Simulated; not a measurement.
# C4H4Si: single points with varied inputs, part 2 of 2

Gaussian basis; the settings change from run to run. Earlier steps stand in the parts before.

### Step 8. wPBEh/ANO-RCC-VTZP

Set apart from the defaults: coordinates scaled by 1.05.

The input, in.yaml:

```yaml
crystal:
  periodic: [false, false, false]
  atoms:
    - {symbol: C, position_ang: [2.085367, -0.071409, 1.777692]}
    - {symbol: C, position_ang: [1.307270, -0.334094, 0.814559]}
    - {symbol: Si, position_ang: [0.146493, -0.749439, -0.647182]}
    - {symbol: C, position_ang: [-1.315567, 0.482574, -0.680800]}
    - {symbol: C, position_ang: [-2.289591, 1.290111, -0.715793]}
    - {symbol: H, position_ang: [2.771604, 0.163388, 2.630337]}
    - {symbol: H, position_ang: [0.940865, -0.641949, -1.980092]}
    - {symbol: H, position_ang: [-0.403787, -2.193718, -0.472602]}
    - {symbol: H, position_ang: [-3.149836, 2.005817, -0.744075]}
basis:
  gaussian: {orbitals: ANO-RCC-VTZP}
hamiltonian: {xc: {name: wPBEh}}
output: {forces: true}
```

Command:

```sh
$ dft run in.yaml --threads 2 --pin off --events-out ev --progress --plain --max-ram 32768MiB --backend cpu
```

The log of the run:

```text
Functional definition: wPBEh
  name "wPBEh"
  cite "Heyd, Scuseria & Ernzerhof, J. Chem. Phys. 118, 8207 (2003) doi:10.1063/1.1564060"
  cite "Krukau, Vydrov, Izmaylov & Scuseria, J. Chem. Phys. 125, 224106 (2006) doi:10.1063/1.2404663"
  cite "Heyd & Scuseria, J. Chem. Phys. 120, 7274 (2004) doi:10.1063/1.1668634"
  cite "Ernzerhof & Perdew, J. Chem. Phys. 109, 3313 (1998) doi:10.1063/1.476928"
  cite "Perdew, Burke & Ernzerhof, Phys. Rev. Lett. 77, 3865 (1996) doi:10.1103/PhysRevLett.77.3865"
  parent pbe
  parameter a = 0.25
  parameter omega = 0.11/bohr
  exchange = wpbe_x - a*pbe_x_sr(omega) + a*exact_x_sr(omega)
  correlation = pbe_c
1463 factors; their error is unknown
116 factors; integrals over basis functions are off by at most 9.6e-7 eV
mean field evaluation 1: about -12091.8300 eV, gradient 5.3e1 eV
mean field evaluation 2: about -12088.5291 eV, gradient 6.1e1 eV
mean field evaluation 4: about -12098.7666 eV, gradient 1.8e0 eV
mean field evaluation 8: about -12098.7799 eV, gradient 2.5e-1 eV
mean field evaluation 16: about -12098.8406 eV, gradient 6.1e-5 eV
mean field -12098.84060827 eV, -444.6241914652 hartree, gradient 6.1e-5 eV, S^2 0.000000; 0 other end points of the search recorded, 0 dependent functions left out
the calculation of the forces begins
reference -12098.84066306 eV, -444.6241934788 hartree; 21, 21 occupied and 189, 189 virtual orbitals, 1463 factors
Total energy: -12098.84066306 eV, -444.6241934788 hartree
Relativity: scalar
Atom 0 at     2.085367    -0.071409     1.777692 Å, force    -2.177259    -0.735745    -2.695739 eV/Å
Atom 1 at     1.307270    -0.334094     0.814559 Å, force     2.223084     0.763387     2.764966 eV/Å
Atom 2 at     0.146493    -0.749439    -0.647182 Å, force    -0.065145     0.349814     0.304916 eV/Å
Atom 3 at    -1.315567     0.482574    -0.680800 Å, force    -2.787635     2.321872    -0.089764 eV/Å
Atom 4 at    -2.289591     1.290111    -0.715793 Å, force     2.725776    -2.260327     0.097490 eV/Å
Atom 5 at     2.771604     0.163388     2.630337 Å, force    -1.123040    -0.384751    -1.395794 eV/Å
Atom 6 at     0.940865    -0.641949    -1.980092 Å, force    -0.622691    -0.040430     1.066330 eV/Å
Atom 7 at    -0.403787    -2.193718    -0.472602 Å, force     0.418899     1.157931    -0.098197 eV/Å
Atom 8 at    -3.149836     2.005817    -0.744075 Å, force     1.408011    -1.171752     0.045791 eV/Å
Dipole moment:    -0.011320     0.062095     0.053821 e Å
```

It took 17 s on 2 threads, shared host; peak memory 0.79 GiB.

Largest force 3.629 eV/Å, dipole 0.40 D.

### Step 9. B97/cc-pVDZ

This run has charge +1, multiplicity 2.

The input, in.yaml:

```yaml
crystal:
  periodic: [false, false, false]
  atoms:
    - {symbol: C, position_ang: [1.986064, -0.068009, 1.693040]}
    - {symbol: C, position_ang: [1.245019, -0.318184, 0.775771]}
    - {symbol: Si, position_ang: [0.139517, -0.713752, -0.616364]}
    - {symbol: C, position_ang: [-1.252921, 0.459594, -0.648381]}
    - {symbol: C, position_ang: [-2.180563, 1.228677, -0.681707]}
    - {symbol: H, position_ang: [2.639623, 0.155608, 2.505083]}
    - {symbol: H, position_ang: [0.896061, -0.611380, -1.885802]}
    - {symbol: H, position_ang: [-0.384559, -2.089255, -0.450097]}
    - {symbol: H, position_ang: [-2.999844, 1.910302, -0.708643]}
basis:
  gaussian: {orbitals: cc-pVDZ}
total_charge: 1
magnetization: {spin_polarized: true, initial_magnetization: 1}
hamiltonian: {xc: {name: B97}}
output: {forces: true}
```

Launched as before.

The log of the run:

```text
Functional definition: B97
  name "B97"
  cite "Becke, J. Chem. Phys. 107, 8554 (1997) doi:10.1063/1.475007"
  parameter cx = 0.1943
  parameter cx0 = 0.8094
  parameter cx1 = 0.5073
  parameter cx2 = 0.7481
  parameter css0 = 0.1737
  parameter css1 = 2.3487
  parameter css2 = -2.4868
  parameter cos0 = 0.9454
  parameter cos1 = 0.7471
  parameter cos2 = -4.5961
  exchange = spin_sum(e_x_unif_s*poly(b97_u_x, cx0, cx1, cx2)) + cx*exact_x
  correlation = spin_sum(e_c_pw_same_spin*poly(b97_u_same, css0, css1, css2))
      + integral(e_c_pw_opposite_spin*poly(b97_u_opposite, cos0, cos1, cos2))
889 factors; integrals over basis functions are off by at most 9.8e-4 eV
mean field evaluation 1: about -12061.8428 eV, gradient 4.4e1 eV
mean field evaluation 2: about -12050.2946 eV, gradient 6.2e1 eV
mean field evaluation 4: about -12073.9050 eV, gradient 1.1e1 eV
mean field evaluation 8: about -12074.5852 eV, gradient 1.8e-1 eV
mean field evaluation 16: about -12074.7700 eV, gradient 8.7e-4 eV
mean field evaluation 32: about -12074.7700 eV, gradient 5.2e-5 eV
mean field evaluation 64: about -12074.6418 eV, gradient 1.2e0 eV
mean field -12074.77001831 eV, -443.7396135998 hartree, gradient 3.4e-7 eV, S^2 0.753947; 7 other end points of the search recorded, 0 dependent functions left out
the calculation of the forces begins
reference -12074.77004168 eV, -443.7396144588 hartree; 21, 20 occupied and 73, 74 virtual orbitals, 889 factors
Total energy: -12074.77004168 eV, -443.7396144588 hartree
Atom 0 at     1.986064    -0.068009     1.693040 Å, force     1.766731     0.579622     2.169910 eV/Å
Atom 1 at     1.245019    -0.318184     0.775771 Å, force    -1.826803    -0.702063    -2.348249 eV/Å
Atom 2 at     0.139517    -0.713752    -0.616364 Å, force    -0.018776     0.104516     0.089959 eV/Å
Atom 3 at    -1.252921     0.459594    -0.648381 Å, force     2.319867    -1.990550     0.012862 eV/Å
Atom 4 at    -2.180563     1.228677    -0.681707 Å, force    -2.205251     1.815114    -0.092969 eV/Å
Atom 5 at     2.639623     0.155608     2.505083 Å, force     0.380546     0.118066     0.460239 eV/Å
Atom 6 at     0.896061    -0.611380    -1.885802 Å, force     0.215455     0.063781    -0.344402 eV/Å
Atom 7 at    -0.384559    -2.089255    -0.450097 Å, force    -0.159523    -0.371721     0.078280 eV/Å
Atom 8 at    -2.999844     1.910302    -0.708643 Å, force    -0.472246     0.383234    -0.025631 eV/Å
Dipole moment:    -0.029941     0.163342     0.141691 e Å
```

Wall time 39 s (2 threads, shared host); peak memory 0.37 GiB.

Largest force 3.057 eV/Å, ⟨S²⟩ 0.754.

### Step 10. r2SCAN50/def2-SVPD

Edit in.yaml of step 9 so:

```diff
@@ -13,6 +13,4 @@
 basis:
-  gaussian: {orbitals: cc-pVDZ}
-total_charge: 1
-magnetization: {spin_polarized: true, initial_magnetization: 1}
-hamiltonian: {xc: {name: B97}}
+  gaussian: {orbitals: def2-SVPD}
+hamiltonian: {xc: {name: r2SCAN50}}
 output: {forces: true}
```

Launched as before.

The log of the run:

```text
Functional definition: r2SCAN50
  name "r2SCAN50"
  cite "Bursch, Neugebauer, Ehlert & Grimme, J. Chem. Phys. 156, 134105 (2022) doi:10.1063/5.0086040"
  cite "Furness, Kaplan, Ning, Perdew & Sun, J. Phys. Chem. Lett. 11, 8208 (2020) doi:10.1021/acs.jpclett.0c02405"
  cite "Furness, Kaplan, Ning, Perdew & Sun, J. Phys. Chem. Lett. 11, 9248 (2020) doi:10.1021/acs.jpclett.0c03077"
  parent r2scan
  parameter a = 0.5
  parameter k0 = 0.174
  parameter k1 = 0.065
  parameter a1 = 4.9479
  exchange = (1 - a)*r2scan_x(k0 = k0, k1 = k1, a1 = a1) + a*exact_x
  correlation = r2scan_c
1362 factors; integrals over basis functions are off by at most 8.0e-4 eV
mean field evaluation 1: about -12073.0283 eV, gradient 3.8e1 eV
mean field evaluation 2: about -12075.0157 eV, gradient 2.5e1 eV
mean field evaluation 4: about -12076.7628 eV, gradient 8.0e-1 eV
mean field evaluation 8: about -12076.9262 eV, gradient 2.3e-1 eV
mean field evaluation 16: about -12076.9263 eV, gradient 1.8e-5 eV
mean field -12076.92632134 eV, -443.8188562745 hartree, gradient 1.9e-5 eV, S^2 0.000000; 0 other end points of the search recorded, 0 dependent functions left out
the calculation of the forces begins
reference -12076.92632912 eV, -443.8188565603 hartree; 21, 21 occupied and 115, 115 virtual orbitals, 1362 factors
Total energy: -12076.92632912 eV, -443.8188565603 hartree
Atom 0 at     1.986064    -0.068009     1.693040 Å, force    -0.126530    -0.042125    -0.155929 eV/Å
Atom 1 at     1.245019    -0.318184     0.775771 Å, force     0.183769     0.059757     0.225996 eV/Å
Atom 2 at     0.139517    -0.713752    -0.616364 Å, force     0.035242    -0.197871    -0.170212 eV/Å
Atom 3 at    -1.252921     0.459594    -0.648381 Å, force    -0.228884     0.189685    -0.010777 eV/Å
Atom 4 at    -2.180563     1.228677    -0.681707 Å, force     0.158223    -0.130498     0.006224 eV/Å
Atom 5 at     2.639623     0.155608     2.505083 Å, force     0.024945     0.008356     0.030888 eV/Å
Atom 6 at     0.896061    -0.611380    -1.885802 Å, force    -0.049563    -0.002564     0.082426 eV/Å
Atom 7 at    -0.384559    -2.089255    -0.450097 Å, force     0.033981     0.089390    -0.007336 eV/Å
Atom 8 at    -2.999844     1.910302    -0.708643 Å, force    -0.031183     0.025869    -0.001281 eV/Å
Dipole moment:    -0.017734     0.097178     0.084230 e Å
```

It took 7.5 s on 2 threads, shared host; peak memory 0.36 GiB.

Largest force 0.297 eV/Å, dipole 0.62 D.

### Step 11. The runs in one table

```csv
level,charge,multiplicity,geometry,functions,energy (eV),time
SVWN5/def2-SVP,0,1,shaken,94,-12006.210,0.91 s
revPBE/6-31G,0,1,relaxed,57,-12082.472,1.5 s
r2SCAN50/def2-mTZVPP,0,3,shaken,123,-12076.178,20 s
CCSD/6-31G,1,2,relaxed,57,-12042.959,4 min
RPBE/def2-TZVPP,0,3,scaled,222,-12084.767,2.7 min
HSE06/cc-pVDZ,0,1,relaxed,94,-12078.026,7 s
wPBEh/ANO-RCC-VTZP,0,1,scaled,210,-12098.841,17 s
B97/cc-pVDZ,1,2,relaxed,94,-12074.770,39 s
r2SCAN50/def2-SVPD,0,1,relaxed,136,-12076.926,7.5 s
```

### Step 12. Summary of results

What follows sums up all 2 parts.

```
                                         quantity                   value
                                             runs                       9
                                         quickest  SVWN5/def2-SVP, 0.91 s
                                          slowest       CCSD/6-31G, 4 min
spread of total energies, same state and geometry                  5.5 eV
                  dipole, same state and geometry          0.49 to 0.62 D
```

Run time spans a factor of 264, from SVWN5/def2-SVP to CCSD/6-31G. The jobs differ in tasks and options as well as level. At the PBE0-D4/def2-TZVP geometry and in the same state, runs without warnings or point charges leave forces up to 2.40 eV/Å (revPBE/6-31G), against 3.6 eV/Å where the atoms were moved. At that geometry and state the dipole changes by 28 % between the lowest and highest value.
